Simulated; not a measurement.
# K2Te3: a trial structure relaxed

Where does K2Te3 go from the start given, structure listed in a database for this formula (Pnma, No. 62)?

Computed with an electronic-structure code (DFT PBE, scalar-relativistic, plane waves, PAW, unless a step's input says otherwise).

**1. The starting structure**

It takes space group Pnma (No. 62, orthorhombic). The conventional cell has a = 16.042 Å, b = 10.224 Å, c = 4.660 Å, α = 90.00°, β = 90.00°, γ = 90.00°. K (site symmetry 1) is surrounded by 8 Te at 3.54 to 3.98 Å. Te (site symmetry m) is surrounded by 3 Te at 2.85 to 3.68 Å and 6 K at 3.58 to 3.75 Å. Te (site symmetry m) has 3 Te at 2.85 to 3.61 Å and 6 K at 3.54 to 3.98 Å as nearest neighbours. Te (site symmetry m) is surrounded by 4 Te at 2.85 to 3.68 Å and 4 K at 3.57 to 3.80 Å.

Coordinates:

```
K Te
1.0
    16.04230    0.00000    0.00000
     0.00000   10.22366    0.00000
     0.00000    0.00000    4.66032
K Te
8 12
Direct
  0.37698 0.97108 0.72063
  0.12302 0.02892 0.22063
  0.62302 0.47108 0.27937
  0.87698 0.52892 0.77937
  0.62302 0.02892 0.27937
  0.87698 0.97108 0.77937
  0.37698 0.52892 0.72063
  0.12302 0.47108 0.22063
  0.48267 0.75000 0.19076
  0.01733 0.25000 0.69076
  0.51733 0.25000 0.80924
  0.98267 0.75000 0.30924
  0.26037 0.75000 0.29677
  0.23963 0.25000 0.79677
  0.73963 0.25000 0.70323
  0.76037 0.75000 0.20323
  0.12289 0.75000 0.68325
  0.37711 0.25000 0.18325
  0.87711 0.25000 0.31675
  0.62289 0.75000 0.81675
```

**2. A first look at the start**

File input.yaml:

```yaml
crystal:
  lattice:
    - [16.04229819, 0.0, 0.0]
    - [0.0, 10.22366231, 0.0]
    - [0.0, 0.0, 4.66031807]
  atoms:
    - { symbol: K, position: [0.37698087, 0.97107753, 0.7206332] }
    - { symbol: K, position: [0.12301913, 0.02892247, 0.2206332] }
    - { symbol: K, position: [0.62301913, 0.47107753, 0.2793668] }
    - { symbol: K, position: [0.87698087, 0.52892247, 0.7793668] }
    - { symbol: K, position: [0.62301913, 0.02892247, 0.2793668] }
    - { symbol: K, position: [0.87698087, 0.97107753, 0.7793668] }
    - { symbol: K, position: [0.37698087, 0.52892247, 0.7206332] }
    - { symbol: K, position: [0.12301913, 0.47107753, 0.2206332] }
    - { symbol: Te, position: [0.48267104, 0.75, 0.19075731] }
    - { symbol: Te, position: [0.01732896, 0.25, 0.69075731] }
    - { symbol: Te, position: [0.51732896, 0.25, 0.80924269] }
    - { symbol: Te, position: [0.98267104, 0.75, 0.30924269] }
    - { symbol: Te, position: [0.26036774, 0.75, 0.29677158] }
    - { symbol: Te, position: [0.23963226, 0.25, 0.79677158] }
    - { symbol: Te, position: [0.73963226, 0.25, 0.70322842] }
    - { symbol: Te, position: [0.76036774, 0.75, 0.20322842] }
    - { symbol: Te, position: [0.1228892, 0.75, 0.68325277] }
    - { symbol: Te, position: [0.3771108, 0.25, 0.18325277] }
    - { symbol: Te, position: [0.8771108, 0.25, 0.31674723] }
    - { symbol: Te, position: [0.6228892, 0.75, 0.81674723] }
basis:
  ecutwfc: 420
kpoints:
  mp_grid: { grid: [1, 2, 4] }
hamiltonian:
  xc: pbe
scf:
  occupations: { method: gaussian, width: 0.1 }
  lower_state_search: "off"
output:
  forces: true
  stress: true
  eigenvalues: true
```

Command:

```console
$ dft run input.yaml --threads 4 --pin off --max-ram 10240MiB --backend cpu --events-out ev --progress --plain --runs-dir out
```

What it wrote:

```text
[... 34 lines left out ...]
SCF 1 converged in 8 iterations: F = -96075.922195 eV  dr2 = 3.44e-8
SCF converged after 8 iterations
Free energy (F): -96075.922195 eV
Harris-Foulkes:  -96075.922195 eV  (|F-HF|=2.47e-8)
Internal energy: -96075.922191 eV  (E = F + TS)
E sigma→0 (E₀):  -96075.922193 eV
Entropy (-TS):   -0.000004 eV (-0.000 meV/atom)
Fermi energy:    5.872981 eV
--- Per-component energies (eV) ---
  E_band       = -4390.325589
  E_kinetic    = 4198.909903
  E_local      = -23513.297831  (includes V_loc(G=0)·N_el)
  E_nonlocal   = -3620.392485
  E_hartree    = 12953.583271
  E_xc         = -2573.265598
  E_vxc        = -2568.936087  (∫ρ·V_xc dr)
  E_paw        = -62204.325025  (= ΣΔE_a)
  E_vpaw       = -4793.784627  (= ΣTr[D̂ρ^β])
  E_aug_tail   = -0.002278  (compensation charges beyond the density's cutoff)
  E_ewald      = -21317.132148
  E_smearing   = -0.000004  (= −TS)
  E_closure    = 0.000000  (closes the sum)
  Σ components = -96075.922195   (vs F -96075.922195, Δ=0.00e0)
--- Forces (eV/Å), atoms counted from 1 ---
  atom   1  K     -0.00324307    -0.02630579    -0.01289756
  atom   2  K      0.00324307     0.02630579    -0.01289756
  atom   3  K      0.00324307    -0.02630579     0.01289756
  atom   4  K     -0.00324307     0.02630579     0.01289756
  atom   5  K      0.00324307     0.02630579     0.01289756
  atom   6  K     -0.00324307    -0.02630579     0.01289756
  atom   7  K     -0.00324307     0.02630579    -0.01289756
  atom   8  K      0.00324307    -0.02630579    -0.01289756
  atom   9  Te    -0.04570275     0.00000000    -0.04325228
  atom  10  Te     0.04570275    -0.00000000    -0.04325228
  atom  11  Te     0.04570275     0.00000000     0.04325228
  atom  12  Te    -0.04570275    -0.00000000     0.04325228
  atom  13  Te     0.02971867     0.00000000     0.05394912
  atom  14  Te    -0.02971867     0.00000000     0.05394912
  atom  15  Te    -0.02971867     0.00000000    -0.05394912
  atom  16  Te     0.02971867     0.00000000    -0.05394912
  atom  17  Te     0.01651364     0.00000000     0.07924198
  atom  18  Te    -0.01651364     0.00000000     0.07924198
  atom  19  Te    -0.01651364     0.00000000    -0.07924198
  atom  20  Te     0.01651364     0.00000000    -0.07924198
  max |Σ_I F_I| component: 1.04e-17 eV/Å
--- Stress (GPa, compression-positive) ---
        0.767445       0.000000       0.000000
        0.000000       0.492431       0.000000
        0.000000       0.000000       0.375141
  P = ⅓ Tr σ = 0.5450 GPa (5.450 kbar)
--- Band table (eV; the first three rows and the last of 6) ---
  k-point 0: bands = ["-31.5309", "-31.5309", "-31.5309", "-31.5309", "-31.5254", "-31.5254", "-31.5254", "-31.5254", "-31.2844", "-31.2844", "-31.2844", "-31.2844", "-31.2721", "-31.2721", "-31.2721", "-31.2721", "-31.1984", "-31.1984", "-31.1983", "-31.1983", "-30.6085", "-30.6085", "-30.6082", "-30.6082", "-30.5801", "-30.5801", "-30.5800", "-30.5800", "-30.5567", "-30.5567", "-30.5566", "-30.5566", "-30.5280", "-30.5280", "-30.5280", "-30.5280", "-30.5104", "-30.5104", "-30.5104", "-30.5104", "-30.4871", "-30.4871", "-30.4871", "-30.4871", "-30.3240", "-30.3240", "-30.3239", "-30.3239", "-30.3191", "-30.3191", "-30.3191", "-30.3191", "-30.3032", "-30.3032", "-30.3032", "-30.3032", "-30.2990", "-30.2990", "-30.2990", "-30.2990", "-24.6230", "-24.6217", "-24.6216", "-24.6211", "-24.6203", "-24.6198", "-24.6197", "-24.6184", "-8.2605", "-8.2182", "-8.2159", "-8.1922", "-8.1709", "-8.1676", "-8.1563", "-8.1460", "-8.1440", "-8.1347", "-8.1276", "-8.1220", "-8.1198", "-8.1190", "-8.1173", "-8.1154", "-8.1143", "-8.1137", "-8.1063", "-8.1056", "-8.1053", "-8.1014", "-8.0994", "-8.0941", "-6.5283", "-6.3763", "-6.3731", "-6.3588", "-4.9461", "-4.9442", "-4.5881", "-4.5504", "-3.6171", "-3.5760", "-3.1286", "-3.1254", "1.8681", "1.8752", "2.2562", "2.5072", "2.5139", "2.6733", "2.7052", "2.8687", "2.8975", "2.9040", "2.9395", "3.0902", "3.8934", "3.9429", "3.9459", "4.0420", "4.1440", "4.5068", "4.5690", "4.6068", "4.7130", "4.7616", "4.7718", "4.8123", "4.8582", "5.3394", "5.5108", "5.5798", "6.4536", "6.4813", "6.4890", "6.5294", "7.1992", "7.2551", "7.2786", "7.3915", "7.6691", "8.3686", "8.4249", "9.5538", "9.9207", "9.9792", "10.0830", "10.0990", "10.1074", "10.1649", "10.1785", "10.2244", "10.2568"]
  k-point 1: bands = ["-31.5308", "-31.5308", "-31.5308", "-31.5308", "-31.5252", "-31.5252", "-31.5252", "-31.5252", "-31.2844", "-31.2844", "-31.2844", "-31.2844", "-31.2722", "-31.2722", "-31.2722", "-31.2722", "-31.1984", "-31.1984", "-31.1984", "-31.1984", "-30.6086", "-30.6086", "-30.6083", "-30.6083", "-30.5802", "-30.5802", "-30.5801", "-30.5801", "-30.5566", "-30.5566", "-30.5565", "-30.5565", "-30.5279", "-30.5279", "-30.5279", "-30.5279", "-30.5104", "-30.5104", "-30.5104", "-30.5104", "-30.4871", "-30.4871", "-30.4871", "-30.4871", "-30.3240", "-30.3240", "-30.3240", "-30.3240", "-30.3191", "-30.3191", "-30.3190", "-30.3190", "-30.3033", "-30.3033", "-30.3033", "-30.3033", "-30.2989", "-30.2989", "-30.2989", "-30.2989", "-24.6217", "-24.6208", "-24.6204", "-24.6203", "-24.6194", "-24.6194", "-24.6190", "-24.6180", "-8.2262", "-8.1967", "-8.1956", "-8.1822", "-8.1721", "-8.1712", "-8.1625", "-8.1556", "-8.1552", "-8.1482", "-8.1409", "-8.1403", "-8.1396", "-8.1313", "-8.1229", "-8.1215", "-8.1204", "-8.1168", "-8.1138", "-8.1110", "-8.1109", "-8.1098", "-8.1084", "-8.1028", "-6.3103", "-6.2198", "-6.2042", "-6.1973", "-4.8481", "-4.8453", "-4.4879", "-4.4632", "-3.8289", "-3.8159", "-3.4310", "-3.4242", "1.6600", "1.6916", "1.6963", "1.8169", "2.2196", "2.2651", "2.4129", "2.4319", "2.5846", "2.9293", "2.9704", "3.2471", "3.8074", "3.8153", "4.0313", "4.0335", "4.2186", "4.2515", "4.2614", "4.5534", "4.6998", "4.8557", "4.9118", "4.9574", "4.9670", "5.0158", "5.2372", "5.2527", "6.1727", "6.2567", "7.2369", "7.2481", "7.7142", "7.7800", "7.9789", "8.0148", "8.2776", "8.7680", "8.8232", "9.4809", "9.8984", "9.9046", "9.9665", "9.9813", "9.9962", "10.0242", "10.2963", "10.3947", "10.5303"]
  k-point 2: bands = ["-31.5306", "-31.5306", "-31.5306", "-31.5306", "-31.5250", "-31.5250", "-31.5250", "-31.5250", "-31.2844", "-31.2844", "-31.2844", "-31.2844", "-31.2722", "-31.2722", "-31.2722", "-31.2722", "-31.1984", "-31.1984", "-31.1984", "-31.1984", "-30.6087", "-30.6087", "-30.6085", "-30.6085", "-30.5803", "-30.5803", "-30.5803", "-30.5803", "-30.5565", "-30.5565", "-30.5564", "-30.5564", "-30.5278", "-30.5278", "-30.5278", "-30.5278", "-30.5104", "-30.5104", "-30.5104", "-30.5104", "-30.4871", "-30.4871", "-30.4871", "-30.4871", "-30.3240", "-30.3240", "-30.3240", "-30.3240", "-30.3190", "-30.3190", "-30.3190", "-30.3190", "-30.3033", "-30.3033", "-30.3033", "-30.3033", "-30.2988", "-30.2988", "-30.2988", "-30.2988", "-24.6201", "-24.6201", "-24.6194", "-24.6194", "-24.6187", "-24.6187", "-24.6181", "-24.6181", "-8.2112", "-8.2112", "-8.1951", "-8.1951", "-8.1727", "-8.1727", "-8.1673", "-8.1673", "-8.1584", "-8.1584", "-8.1509", "-8.1509", "-8.1350", "-8.1350", "-8.1243", "-8.1243", "-8.1215", "-8.1215", "-8.1146", "-8.1146", "-8.1097", "-8.1097", "-8.1092", "-8.1092", "-6.0354", "-6.0354", "-5.9831", "-5.9831", "-4.7390", "-4.7390", "-4.3756", "-4.3756", "-4.1161", "-4.1161", "-3.7845", "-3.7845", "1.4122", "1.4122", "1.4534", "1.4534", "1.6215", "1.6215", "2.2048", "2.2048", "3.1718", "3.1718", "3.4096", "3.4096", "3.7147", "3.7147", "3.9029", "3.9029", "4.0917", "4.0917", "4.4292", "4.4292", "4.4678", "4.4678", "4.5550", "4.5550", "4.8476", "4.8476", "4.8549", "4.8549", "6.7774", "6.7774", "7.4173", "7.4173", "7.6605", "7.6605", "8.6699", "8.6699", "9.3011", "9.3011", "9.3765", "9.3765", "9.7185", "9.7185", "9.7965", "9.7965", "9.8425", "9.8425", "9.9151", "9.9151", "10.2597"]
  k-point 5: bands = ["-31.5306", "-31.5306", "-31.5306", "-31.5306", "-31.5250", "-31.5250", "-31.5250", "-31.5250", "-31.2844", "-31.2844", "-31.2844", "-31.2844", "-31.2722", "-31.2722", "-31.2722", "-31.2722", "-31.1984", "-31.1984", "-31.1984", "-31.1984", "-30.6087", "-30.6087", "-30.6085", "-30.6085", "-30.5803", "-30.5803", "-30.5803", "-30.5803", "-30.5565", "-30.5565", "-30.5564", "-30.5564", "-30.5278", "-30.5278", "-30.5278", "-30.5278", "-30.5104", "-30.5104", "-30.5104", "-30.5104", "-30.4871", "-30.4871", "-30.4871", "-30.4871", "-30.3240", "-30.3240", "-30.3240", "-30.3240", "-30.3190", "-30.3190", "-30.3190", "-30.3190", "-30.3033", "-30.3033", "-30.3033", "-30.3033", "-30.2988", "-30.2988", "-30.2988", "-30.2988", "-24.6197", "-24.6197", "-24.6197", "-24.6197", "-24.6184", "-24.6184", "-24.6184", "-24.6184", "-8.1913", "-8.1913", "-8.1905", "-8.1905", "-8.1798", "-8.1798", "-8.1738", "-8.1738", "-8.1468", "-8.1468", "-8.1448", "-8.1448", "-8.1326", "-8.1326", "-8.1287", "-8.1287", "-8.1259", "-8.1259", "-8.1230", "-8.1230", "-8.1189", "-8.1189", "-8.1154", "-8.1154", "-6.0340", "-6.0340", "-5.9824", "-5.9824", "-4.7392", "-4.7392", "-4.3753", "-4.3753", "-4.1158", "-4.1158", "-3.7846", "-3.7846", "1.4156", "1.4156", "1.4529", "1.4529", "1.6152", "1.6152", "2.2008", "2.2008", "3.2482", "3.2482", "3.3451", "3.3451", "3.7154", "3.7154", "3.9038", "3.9038", "4.1003", "4.1003", "4.4273", "4.4273", "4.4924", "4.4924", "4.5436", "4.5436", "4.7383", "4.7383", "4.9325", "4.9325", "6.7793", "6.7793", "7.4056", "7.4056", "7.6592", "7.6592", "8.6468", "8.6468", "8.7525", "8.7525", "9.3642", "9.3642", "9.4654", "9.4654", "9.7161", "9.7161", "10.2701", "10.2701", "10.5345", "10.5345", "10.6622"]
```

Wall time 13 s (4 threads of Arm Neoverse V2, shared host); peak memory 2.6 GiB.

Read-out: pressure 0.5 GPa, largest force 0.08 eV/Å, gap on this mesh 0.59 eV. By this gap the next run takes a mesh of 4×4×8 and a smearing of 0.02 eV.

(Continued in part 2 of 2.)
